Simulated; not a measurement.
# C₂H₈F₂MoO₄: a spread of methods and bases, part 2 of 2

Gaussian basis; the settings change from run to run. The steps go on from the part before.

### Step 8. PBE0/def2-TZVPP

Set apart from the defaults: charge +1, multiplicity 2, restricted open-shell orbitals, atoms shaken by 0.08 Å, D4 dispersion.

Input file in.yaml:

```yaml
crystal:
  periodic: [false, false, false]
  atoms:
    - {symbol: C, position_ang: [2.831914, 0.170665, -0.018319]}
    - {symbol: O, position_ang: [1.651069, 0.393460, 0.245998]}
    - {symbol: Mo, position_ang: [-0.204177, 0.631637, -0.060121]}
    - {symbol: O, position_ang: [-1.998016, 0.814296, -0.761997]}
    - {symbol: O, position_ang: [0.496294, 0.396789, -1.875455]}
    - {symbol: F, position_ang: [-0.881269, 1.179063, 1.786103]}
    - {symbol: F, position_ang: [-0.172911, 2.508201, -0.107774]}
    - {symbol: O, position_ang: [-0.721031, -0.919508, 0.426762]}
    - {symbol: C, position_ang: [-1.706801, -1.655074, 1.100380]}
    - {symbol: H, position_ang: [2.635712, 0.180882, -1.235610]}
    - {symbol: H, position_ang: [3.227435, -0.663326, 0.250641]}
    - {symbol: H, position_ang: [3.406312, 0.958157, -0.099600]}
    - {symbol: H, position_ang: [-2.293489, 0.235742, -1.202002]}
    - {symbol: H, position_ang: [-0.198948, 0.759238, -2.488750]}
    - {symbol: H, position_ang: [-2.561136, -1.446809, 0.726629]}
    - {symbol: H, position_ang: [-1.992246, -1.056562, 2.303755]}
    - {symbol: H, position_ang: [-1.574823, -2.660080, 1.402197]}
basis:
  gaussian: {orbitals: def2-TZVPP}
total_charge: 1
magnetization: {spin_polarized: false, initial_magnetization: 1}
hamiltonian: {xc: {name: PBE0}, dispersion: d4}
output: {forces: true}
```

Launch:

```
> dft run in.yaml --threads 4 --pin off --events-out ev --progress --plain --max-ram 66560MiB --backend cuda --devices 0, --max-vram 37GiB
```

Output, cut to the lines that bear on the results:

```text
Functional definition: PBE0
  name "PBE0"
  cite "Adamo & Barone, J. Chem. Phys. 110, 6158 (1999) doi:10.1063/1.478522"
  cite "Perdew, Burke & Ernzerhof, Phys. Rev. Lett. 77, 3865 (1996) doi:10.1103/PhysRevLett.77.3865"
  parent pbe
[...]
2117 factors; their error is unknown
[...]
mean field -17661.88603053 eV, -649.0623399655 hartree, gradient 4.0e-5 eV, S^2 0.750000; 4 other end points of the search recorded, 0 dependent functions left out
[...]
reference -17661.88608430 eV, -649.0623419415 hartree; 42, 41 occupied and 374, 375 virtual orbitals, 2117 factors
Total energy: -17662.23009648 eV, -649.0749841561 hartree
Atom 0 at     2.831914     0.170665    -0.018319 Å, force    -1.231084     0.592373    -3.926798 eV/Å
Atom 1 at     1.651069     0.393460     0.245998 Å, force    -3.327899     0.509316     2.352254 eV/Å
[...]
Atom 7 at    -0.721031    -0.919508     0.426762 Å, force    -0.377771    -4.148036     1.508480 eV/Å
Atom 8 at    -1.706801    -1.655074     1.100380 Å, force     3.522188     2.443847     6.773456 eV/Å
Atom 9 at     2.635712     0.180882    -1.235610 Å, force     0.441633    -0.364112     0.294773 eV/Å
Atom 10 at     3.227435    -0.663326     0.250641 Å, force     2.543336    -5.658585     1.780899 eV/Å
Atom 11 at     3.406312     0.958157    -0.099600 Å, force     3.540514     4.676156    -0.143762 eV/Å
Atom 12 at    -2.293489     0.235742    -1.202002 Å, force    -7.161511   -13.156737    -9.832137 eV/Å
Atom 13 at    -0.198948     0.759238    -2.488750 Å, force     1.282438    -0.488852     0.488288 eV/Å
Atom 14 at    -2.561136    -1.446809     0.726629 Å, force    -5.921698     1.028858    -3.368992 eV/Å
Atom 15 at    -1.992246    -1.056562     2.303755 Å, force     1.453640    -1.444467    -3.372255 eV/Å
Atom 16 at    -1.574823    -2.660080     1.402197 Å, force     1.063032    -1.050679    -0.521418 eV/Å
Dipole moment:     1.025085    -1.323148    -0.417779 e Å
```

Run time: 11 s. Hardware: 1 × H100 (card shared with other runs) with 4 threads of AMD EPYC 7R13, shared host; peak host memory 1.1 GiB.

Largest force 18.627 eV/Å.

### Step 9. SVWN5/def2-TZVPP

This run has atoms shaken by 0.15 Å, finite nuclei, a point charge of 0.50 e beside it, relativity set to scalar.

Input file in.yaml:

```yaml
crystal:
  periodic: [false, false, false]
  atoms:
    - {symbol: C, position_ang: [2.947023, -0.019932, -0.466506]}
    - {symbol: O, position_ang: [1.604067, 0.553909, 0.396156]}
    - {symbol: Mo, position_ang: [-0.220796, 0.947971, -0.134290]}
    - {symbol: O, position_ang: [-1.962962, 0.927501, -0.832283]}
    - {symbol: O, position_ang: [0.399258, 0.436623, -1.796953]}
    - {symbol: F, position_ang: [-0.768619, 1.290001, 1.941784]}
    - {symbol: F, position_ang: [-0.139298, 2.437750, -0.151624]}
    - {symbol: O, position_ang: [-0.471671, -0.952275, 0.617871]}
    - {symbol: C, position_ang: [-1.785604, -1.548789, 1.248432]}
    - {symbol: H, position_ang: [2.811442, 0.361554, -1.239866]}
    - {symbol: H, position_ang: [3.222606, -0.795821, 0.136666]}
    - {symbol: H, position_ang: [3.440384, 0.980506, -0.126932]}
    - {symbol: H, position_ang: [-2.348704, -0.243865, -1.095072]}
    - {symbol: H, position_ang: [-0.015335, 0.817893, -2.345902]}
    - {symbol: H, position_ang: [-2.617790, -1.260278, 0.495075]}
    - {symbol: H, position_ang: [-1.913071, -1.241601, 2.063281]}
    - {symbol: H, position_ang: [-1.361370, -2.554394, 1.724091]}
basis:
  gaussian: {orbitals: def2-TZVPP, nuclear_model: gaussian, point_charges: [{charge: 0.50, position_ang: [8.416, -0.241, -0.119]}]}
hamiltonian: {xc: {name: SVWN5}, pseudopotentials: {relativity: scalar}}
output: {forces: true}
```

Launched as before.

Output, cut to the lines that bear on the results:

```text
Functional definition: SVWN5
  name "SVWN5"
  cite "Dirac, Proc. Camb. Phil. Soc. 26, 376 (1930) doi:10.1017/S0305004100016108"
  cite "Slater, Phys. Rev. 81, 385 (1951) doi:10.1103/PhysRev.81.385"
  cite "Vosko, Wilk & Nusair, Can. J. Phys. 58, 1200 (1980) doi:10.1139/p80-159"
[...]
2047 factors; their error is unknown
[...]
mean field -17577.48505668 eV, -645.9606613857 hartree, gradient 3.4e-5 eV, S^2 0.000000; 0 other end points of the search recorded, 0 dependent functions left out
[...]
reference -17577.48513512 eV, -645.9606642682 hartree; 42, 42 occupied and 374, 374 virtual orbitals, 2047 factors
Total energy: -17577.48513512 eV, -645.9606642682 hartree
Relativity: scalar
Atom 0 at     2.947023    -0.019932    -0.466506 Å, force    -0.992621     2.153282    14.856213 eV/Å
Atom 1 at     1.604067     0.553909     0.396156 Å, force     0.505108    -0.672387    -2.554513 eV/Å
[...]
Atom 7 at    -0.471671    -0.952275     0.617871 Å, force    -3.240963     0.736503     0.478261 eV/Å
Atom 8 at    -1.785604    -1.548789     1.248432 Å, force     5.851812    -4.304455   -12.544461 eV/Å
Atom 9 at     2.811442     0.361554    -1.239866 Å, force    -2.807176     3.662691   -13.990874 eV/Å
Atom 10 at     3.222606    -0.795821     0.136666 Å, force     0.879286    -2.684613     0.497754 eV/Å
Atom 11 at     3.440384     0.980506    -0.126932 Å, force     0.585861    -1.644319     0.432459 eV/Å
Atom 12 at    -2.348704    -0.243865    -1.095072 Å, force     1.707717     5.035566     1.162700 eV/Å
Atom 13 at    -0.015335     0.817893    -2.345902 Å, force    -9.453903     8.277592   -13.265709 eV/Å
Atom 14 at    -2.617790    -1.260278     0.495075 Å, force     0.789949    -1.375476     1.159465 eV/Å
Atom 15 at    -1.913071    -1.241601     2.063281 Å, force    -2.347946     6.574725    12.133215 eV/Å
Atom 16 at    -1.361370    -2.554394     1.724091 Å, force    -1.319498     0.565555    -2.353336 eV/Å
Dipole moment:     0.024967    -0.142865    -0.910228 e Å
```

Run time: 7.5 s. Hardware: 1 × H100 (card shared with other runs) with 4 threads of AMD EPYC 7R13, shared host; peak host memory 0.93 GiB.

Largest force 28.637 eV/Å, dipole 4.43 D.

### Step 10. wB97X-V/def2-mTZVPP

Input file in.yaml:

```yaml
crystal:
  periodic: [false, false, false]
  atoms:
    - {symbol: C, position_ang: [2.789751, 0.229772, -0.228985]}
    - {symbol: O, position_ang: [1.542699, 0.463500, 0.342434]}
    - {symbol: Mo, position_ang: [-0.225730, 0.710832, -0.020985]}
    - {symbol: O, position_ang: [-1.915207, 0.898284, -0.864988]}
    - {symbol: O, position_ang: [0.427039, 0.420838, -1.798406]}
    - {symbol: F, position_ang: [-0.766719, 1.096163, 1.744765]}
    - {symbol: F, position_ang: [-0.153917, 2.557243, -0.137544]}
    - {symbol: O, position_ang: [-0.725871, -1.014498, 0.414925]}
    - {symbol: C, position_ang: [-1.740046, -1.552500, 1.203723]}
    - {symbol: H, position_ang: [2.679835, 0.189642, -1.316540]}
    - {symbol: H, position_ang: [3.186548, -0.717915, 0.144584]}
    - {symbol: H, position_ang: [3.464988, 1.043450, 0.048135]}
    - {symbol: H, position_ang: [-2.361519, 0.126525, -1.222929]}
    - {symbol: H, position_ang: [-0.193464, 0.627186, -2.501943]}
    - {symbol: H, position_ang: [-2.710146, -1.447204, 0.702523]}
    - {symbol: H, position_ang: [-1.781145, -1.019663, 2.159082]}
    - {symbol: H, position_ang: [-1.536097, -2.612053, 1.372449]}
basis:
  gaussian: {orbitals: def2-mTZVPP}
hamiltonian: {xc: {name: wB97X-V}}
```

Launch:

```
> dft run in.yaml --threads 4 --pin off --events-out ev --progress --plain --max-ram 66560MiB --backend cpu
```

Output, cut to the lines that bear on the results:

```text
Functional definition: wB97X-V
  name "wB97X-V"
  cite "Mardirossian & Head-Gordon, Phys. Chem. Chem. Phys. 16, 9904 (2014) doi:10.1039/C3CP54374A"
  cite "Becke, J. Chem. Phys. 107, 8554 (1997) doi:10.1063/1.475007"
  cite "Vydrov & Van Voorhis, J. Chem. Phys. 133, 244103 (2010) doi:10.1063/1.3521275"
[...]
      + integral(e_c_pw_opposite_spin*poly(b97_u_opposite, cos0, cos1)) + vv10(b, c)
2091 factors; their error is unknown
595 factors; integrals over basis functions are off by at most 8.6e-6 eV
[...]
mean field -17685.56911028 eV, -649.9326770935 hartree, gradient 1.3e-5 eV, S^2 0.000000; 0 other end points of the search recorded, 0 dependent functions left out
reference -17685.56910671 eV, -649.9326769623 hartree; 42, 42 occupied and 213, 213 virtual orbitals, 2091 factors
Total energy: -17685.56910671 eV, -649.9326769623 hartree
```

It took 14 s on 4 threads of AMD EPYC 7R13, shared host; peak memory 1.1 GiB.

### Step 11. The runs in one table

```
              level  charge  multiplicity               geometry  functions  energy (eV)   time
    PBEsol/def2-SVP       0             1                relaxed        183   -17604.959  4.6 s
     BHLYP/def2-SVP       0             1  relaxed, point charge        183   -17662.892  2.4 s
   wB97M-V/def2-SVP      -1             2                 shaken        183   -17656.122   27 s
    RPBE/def2-mTZVP       0             1                relaxed        229   -17694.778  3.5 s
     wPBEh/def2-SVP       1             2                relaxed        183   -17648.593   61 s
   B3LYP5/def2-TZVP      -1             2                relaxed        336   -17687.545  8.5 s
    PBE0/def2-TZVPP       1             2                 shaken        416   -17662.230   11 s
   SVWN5/def2-TZVPP       0             1   shaken, point charge        416   -17577.485  7.5 s
wB97X-V/def2-mTZVPP       0             1                relaxed        255   -17685.569   14 s
```

### Step 12. What came out

This closing draws on all 2 parts.

| quantity | value |
| --- | --- |
| runs | 9 |
| quickest | BHLYP/def2-SVP, 2.4 s |
| slowest | wPBEh/def2-SVP, 61 s |
| spread of total energies, same state and geometry | 89.8 eV |

What this shows: Run time spans a factor of 25, from BHLYP/def2-SVP to wPBEh/def2-SVP. The jobs differ in tasks and options as well as level. Total energies at one charge and spin differ by 90 eV between levels, so only differences within one level mean anything. At the PBE0-D4/def2-TZVP geometry and in the same state, the sound runs without point charges leave forces up to 0.86 eV/Å (PBEsol/def2-SVP).
